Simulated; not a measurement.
# Ga3Se: equation of state with PBEsol

The system is Ga3Se.

```
Se Ga
1.0
     4.43246    0.00000    0.00000
     0.00000    4.43246    0.00000
     0.00000    0.00000    4.43246
Se Ga
1 3
Direct
  0.00000 0.00000 0.00000
  0.50000 0.50000 0.00000
  0.50000 0.00000 0.50000
  0.00000 0.50000 0.50000
```

The cell comes from a database or a generator and needn't be the stable form of this composition.

```yaml
Program: an electronic-structure code
Task: equation of state
Functional: PBEsol
Potentials_or_basis: all-electron LAPW, scalar-relativistic
Basis_error_allowed: 0.001 eV/atom
k_mesh: 6 × 6 × 6
Occupations: fermi-dirac, width 0.05 eV
Spin: no spin polarisation
```

```
Equilibrium volume : 19.95 Å³/atom (rough: see the caveat)
Bulk modulus       : 51 GPa (rough)
```

Energy against volume, from the lowest point:
```csv
volume (Å³/atom),energy (meV/atom)
20.465,0.00
20.900,4.58
21.335,11.44
21.771,20.30
22.206,30.92
22.642,43.08
23.077,56.56
```

All runs of the series together: 46 s on 2 threads of Arm Neoverse V2, on a shared host.

Caveat: the minimum lies near or beyond the end of the volumes run.
